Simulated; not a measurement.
# BaAlSiH: a one-atom displacement scan, part 2 of 2

The task, for BaAlSiH: measure how stiffly atom 1 (Ba) is held.

DFT PBE, scalar-relativistic, plane waves, PAW.

### 11 Point x = 0.060 Å

Input file input.yaml:

```yaml
crystal:
  lattice:
    - [4.3342275204, 0.0, 0.0]
    - [-2.1671137602, 3.7535511384, 0.0]
    - [0.0, 0.0, 5.262552]
  atoms:
    - { symbol: Ba, position: [0.9884886319, -0.005755684, -0.0074745373] }
    - { symbol: Al, position: [0.6666666667, 0.3333333333, 0.465248] }
    - { symbol: Si, position: [0.3333333333, 0.6666666667, 0.542307] }
    - { symbol: H, position: [0.6666666667, 0.3333333333, 0.13491] }
basis:
  ecutwfc: 420
kpoints:
  mp_grid: { grid: [9, 9, 6] }
hamiltonian:
  xc: pbe
scf:
  occupations: { method: gaussian, width: 0.05 }
output:
  forces: true
  stress: true
  eigenvalues: true
  write_density: true
  write_potential: true
  elf: true
  volumetric_format: npy
```

The run is started by

```console
$ dft run input.yaml --threads 2 --pin off --max-ram 2560MiB --backend cpu --events-out ev --progress --plain --runs-dir out
```

Standard output:

```text
[... 37 lines left out ...]
SCF 1 converged in 6 iterations: F = -7140.534088 eV  dr2 = 1.00e-8
SCF converged after 6 iterations
Free energy (F): -7140.534088 eV
Harris-Foulkes:  -7140.534088 eV  (|F-HF|=7.94e-10)
Internal energy: -7140.534088 eV  (E = F + TS)
E sigma→0 (E₀):  -7140.534088 eV
Fermi energy:    7.122600 eV
--- Per-component energies (eV) ---
  E_band       = -41.102863
  E_kinetic    = 244.260694
  E_local      = -322.959947  (includes V_loc(G=0)·N_el)
  E_nonlocal   = 94.506921
  E_hartree    = 104.259498
  E_xc         = -271.917434
  E_vxc        = -222.917564  (∫ρ·V_xc dr)
  E_paw        = -6206.441439  (= ΣΔE_a)
  E_vpaw       = -42.510655  (= ΣTr[D̂ρ^β])
  E_aug_tail   = -0.001220  (compensation charges beyond the density's cutoff)
  E_ewald      = -782.241160
  E_smearing   = -0.000000  (= −TS)
  E_closure    = -0.000000  (closes the sum)
  Σ components = -7140.534088   (vs F -7140.534088, Δ=0.00e0)
--- Forces (eV/Å), atoms counted from 1 ---
  atom   1  Ba     0.12255991     0.07076000     0.15627767
  atom   2  Al    -0.03963426    -0.02288285    -0.10185142
  atom   3  Si    -0.03213885    -0.01855537     0.00912080
  atom   4  H     -0.05078535    -0.02932094    -0.06355682
  max |Σ_I F_I| component: 9.77e-6 eV/Å
--- Stress (GPa, compression-positive) ---
       -0.417121      -0.170597       0.003784
       -0.170597      -0.220132       0.002185
        0.003783       0.002184      -0.440597
  P = ⅓ Tr σ = -0.3593 GPa (-3.593 kbar)
--- Band table (eV; the first three rows and the last of 140) ---
  k-point 0: bands = ["-20.4275", "-5.8121", "-5.4500", "-5.4468", "-1.8628", "2.8109", "6.0190", "6.3691", "6.3701", "8.1690", "9.8868", "9.9579", "10.9248"]
  k-point 1: bands = ["-20.4268", "-5.8733", "-5.4482", "-5.4449", "-1.6799", "2.5596", "6.1956", "6.4335", "6.4356", "8.2779", "9.4204", "9.4502", "10.4629"]
  k-point 2: bands = ["-20.4255", "-5.9868", "-5.4446", "-5.4413", "-1.2762", "2.0424", "6.5576", "6.5885", "6.5920", "8.5233", "8.9062", "8.9214", "9.7757"]
  k-point 139: bands = ["-20.3767", "-6.0490", "-5.7664", "-5.6183", "-0.2560", "1.5503", "3.6726", "5.0386", "6.1766", "8.8909", "10.1404", "10.9072", "11.6244"]
```

Wall time 23 s (2 threads of Arm Neoverse N1, shared host); peak memory 0.54 GiB.

The maps below are laid out on this run's own conventional cell (a, b, c = 7.507, 4.334, 5.263 Å).

Density in a lattice plane of the grid's cell (edges 7.51 and 5.26 Å, at 0.500 of the third edge), which holds Ba and Al and Si and H.

Values in e/Å³, 8 rows by 12 columns:
```
0.06 0.32 1.58 0.33 0.16 0.86 1.34 1.01 0.18 0.04 0.04 0.04
0.10 0.25 0.54 0.25 0.08 0.12 0.21 0.14 0.08 0.10 0.11 0.10
0.23 0.18 0.11 0.15 0.10 0.05 0.04 0.05 0.12 0.27 0.33 0.30
0.37 0.19 0.07 0.13 0.13 0.05 0.03 0.06 0.19 0.33 0.10 0.41
0.28 0.19 0.14 0.16 0.10 0.05 0.04 0.06 0.17 0.36 0.24 0.40
0.12 0.08 0.07 0.07 0.07 0.15 0.28 0.18 0.12 0.22 0.29 0.22
0.05 0.05 0.05 0.05 0.15 0.99 1.33 1.13 0.22 0.08 0.09 0.07
0.04 0.11 0.20 0.12 0.28 1.37 0.20 1.31 0.37 0.05 0.03 0.03
```
Columns run along the first of these edges and rows up along the second, over one cell in 12 and 8 even steps from the bottom left corner. Atoms in the plane (fractional): Ba at (0.51, 0.01), Al at (0.17, 0.53), Si at (0.83, 0.46), H at (0.17, 0.87).

ELF in the same plane.

Values, 8 rows by 12 columns:
```
0.14 0.96 1.00 0.89 0.16 0.84 0.81 0.87 0.35 0.07 0.19 0.10
0.30 0.74 0.98 0.75 0.10 0.17 0.44 0.22 0.12 0.51 0.68 0.55
0.77 0.32 0.09 0.18 0.27 0.09 0.04 0.11 0.52 0.75 0.72 0.80
0.91 0.47 0.23 0.15 0.43 0.15 0.06 0.19 0.59 0.47 0.32 0.68
0.86 0.71 0.29 0.49 0.32 0.07 0.03 0.09 0.54 0.62 0.42 0.74
0.64 0.36 0.29 0.24 0.07 0.24 0.54 0.28 0.21 0.79 0.89 0.84
0.14 0.08 0.13 0.06 0.25 0.86 0.70 0.86 0.35 0.29 0.71 0.49
0.05 0.57 0.95 0.42 0.45 0.79 0.04 0.65 0.66 0.05 0.12 0.06
```
Columns run along the first of these edges and rows up along the second, over one cell in 12 and 8 even steps from the bottom left corner. Atoms in the plane (fractional): Ba at (0.51, 0.01), Al at (0.17, 0.53), Si at (0.83, 0.46), H at (0.17, 0.87).

Both are smooth fields of the valence electrons: close to the nuclei they are not physical.

Maxima of ELF outside the ion cores: 1.00 at H; 0.92 on the Al–Si line, 1.1 Å from Al; 0.89 beside Si, off the lines to its neighbours, 1.2 Å from Si.

### 12 Variant: mp_grid.grid [6, 6, 4]

Changes to input.yaml since step 11:

```diff
@@ -13,3 +13,3 @@
 kpoints:
-  mp_grid: { grid: [9, 9, 6] }
+  mp_grid: { grid: [6, 6, 4] }
 hamiltonian:
@@ -20,7 +20,3 @@
   forces: true
+  eigenvalues: true
   stress: true
-  eigenvalues: true
-  write_density: true
-  write_potential: true
-  elf: true
-  volumetric_format: npy
```

The run is started by

```console
$ dft run input.yaml --threads 2 --pin off --max-ram 2560MiB --backend cpu --events-out ev --progress --plain --runs-dir out
```

Standard output, cut to the lines that bear on the results:

```text
Warning: RAYON_NUM_THREADS=2 ignored (pool sized by the plan → 2); use --threads N
[...]
[... 6 set-up lines as earlier in the session ...]
[...]
Crystal: 4 atoms, lattice volume = 85.615 Å³
Basis set: ecut = 420 eV, 1691 PW (Γ), exchange–correlation on 60×60×72 points (8 copies of the dense FFT grid, shifted against one another)
Bands: 13, of which v1, the nominal top of the filled ones, is band 9 counted from 1 (8 counted from 0)
[... 2 set-up lines as earlier in the session ...]
[...]
SCF iter   6: F=-7140.527785 eV  HF=-7140.527785 eV  |F-HF|=8.06e-10  |Δ(HF+E_count)|=   1.65e-7  Δρ=2.58e-6  dr2=8.90e-9  ethr=5.56e-10  ⟨swp⟩=5.4  Hψ=3184  notcnv=0
[...]
SCF converged after 6 iterations
Free energy (F): -7140.527785 eV
[...]
E sigma→0 (E₀):  -7140.527785 eV
Fermi energy:    7.130591 eV
[...]
--- Forces (eV/Å), atoms counted from 1 ---
  atom   1  Ba     0.12263034     0.07080066     0.15430846
  atom   2  Al    -0.03998835    -0.02308729    -0.10023757
  atom   3  Si    -0.03186003    -0.01839440     0.00232044
  atom   4  H     -0.05078080    -0.02931831    -0.05639697
[...]
--- Stress (GPa, compression-positive) ---
       -0.389140      -0.170106       0.004232
       -0.170106      -0.192719       0.002443
        0.004231       0.002443      -0.524780
  P = ⅓ Tr σ = -0.3689 GPa (-3.689 kbar)
--- Band table (eV; the first three rows and the last of 47) ---
  k-point 0: bands = ["-20.4288", "-5.8135", "-5.4512", "-5.4479", "-1.8603", "2.8107", "6.0193", "6.3719", "6.3729", "8.1704", "9.8884", "9.9596", "10.9246"]
[...]
```

Wall time 6.2 s (2 threads of Arm Neoverse N1, shared host); peak memory 0.44 GiB.

| run | ending | energy change | pressure (GPa) | gap (eV) | force (eV/Å) | cycles | time |
| --- | --- | --- | --- | --- | --- | --- | --- |
| step 11 | converged | 0 | -0.4 | 0.65 | 0.21 | 6 | 23 s |
| variant | converged | +1.6 meV/atom | -0.4 | 0.66 | 0.21 | 6 | 6.2 s |

Changing the k-point mesh moves the energy by +1.6 meV/atom. The energy is not variational in the mesh, so the sign tells nothing.

### 13 Point x = -0.040 Å

Changes to input.yaml since step 11:

```diff
@@ -6,3 +6,3 @@
   atoms:
-    - { symbol: Ba, position: [0.9884886319, -0.005755684, -0.0074745373] }
+    - { symbol: Ba, position: [1.0076742454, 0.0038371227, 0.0057096916] }
     - { symbol: Al, position: [0.6666666667, 0.3333333333, 0.465248] }
@@ -22,5 +22 @@
   eigenvalues: true
-  write_density: true
-  write_potential: true
-  elf: true
-  volumetric_format: npy
```

The run is started by

```console
$ dft run input.yaml --threads 2 --pin off --max-ram 2560MiB --backend cpu --events-out ev --progress --plain --runs-dir out
```

Standard output, cut to the lines that bear on the results:

```text
Warning: RAYON_NUM_THREADS=2 ignored (pool sized by the plan → 2); use --threads N
[...]
[... 6 set-up lines as earlier in the session ...]
[...]
Crystal: 4 atoms, lattice volume = 85.615 Å³
Basis set: ecut = 420 eV, 1691 PW (Γ), exchange–correlation on 60×60×72 points (8 copies of the dense FFT grid, shifted against one another)
Bands: 13, of which v1, the nominal top of the filled ones, is band 9 counted from 1 (8 counted from 0)
[... 2 set-up lines as earlier in the session ...]
[...]
SCF iter   6: F=-7140.538742 eV  HF=-7140.538742 eV  |F-HF|=3.63e-9  |Δ(HF+E_count)|=   1.74e-7  Δρ=3.14e-6  dr2=1.38e-8  ethr=5.56e-10  ⟨swp⟩=5.2  Hψ=9500  notcnv=0
[...]
SCF converged after 6 iterations
Free energy (F): -7140.538742 eV
[...]
E sigma→0 (E₀):  -7140.538742 eV
Fermi energy:    7.141087 eV
[...]
--- Forces (eV/Å), atoms counted from 1 ---
  atom   1  Ba    -0.08866063    -0.05118824    -0.07147192
  atom   2  Al     0.02979814     0.01720396     0.06427013
  atom   3  Si     0.01868523     0.01078792     0.06683316
  atom   4  H      0.04017528     0.02319521    -0.05958651
[...]
--- Stress (GPa, compression-positive) ---
       -0.274197       0.140294       0.042676
        0.140294      -0.436194       0.024639
        0.042675       0.024638      -0.454197
  P = ⅓ Tr σ = -0.3882 GPa (-3.882 kbar)
--- Band table (eV; the first three rows and the last of 140) ---
  k-point 0: bands = ["-20.4339", "-5.8136", "-5.4573", "-5.4541", "-1.8577", "2.7218", "6.1006", "6.3801", "6.3806", "8.1393", "9.8814", "9.9278", "10.9576"]
[...]
```

Wall time 18 s (2 threads of Arm Neoverse N1, shared host); peak memory 0.55 GiB.

### 14 The scan collected

All points in order; energies are free energies above the reference cell:

```csv
x (Å),ΔE (meV/cell),force on the moved atoms (eV/Å),pressure (GPa),gap on the mesh (eV)
-0.100,16.1,0.345,-0.3,0.87
-0.080,10.0,0.269,-0.3,0.86
-0.060,5.3,0.195,-0.4,0.83
-0.040,2.2,0.123,-0.4,0.81
-0.020,0.4,0.053,-0.4,0.78
0.000,0.0,-0.015,-0.4,0.75
0.040,3.2,-0.146,-0.4,0.68
0.060,6.8,-0.210,-0.4,0.65
0.080,11.6,-0.273,-0.3,0.62
0.100,17.7,-0.336,-0.3,0.59
```

### 15 Results

The summary covers parts 1 to 2.

| quantity | value |
| --- | --- |
| force constant along x, from the points at -0.020, 0 and 0.040 Å | 3.37 eV/Å² |
| step 12, run with mp_grid.grid [6, 6, 4] (against step 11) | +1.6 meV/atom |

**Reading.** Near the site the force constant is 3.37 eV/Å²; for the mass of Ba against a rigid frame that is a vibration of about 82 cm⁻¹. The undisturbed cell stays the lowest of the sampled points. The gap on the mesh stays between 0.59 and 0.87 eV.
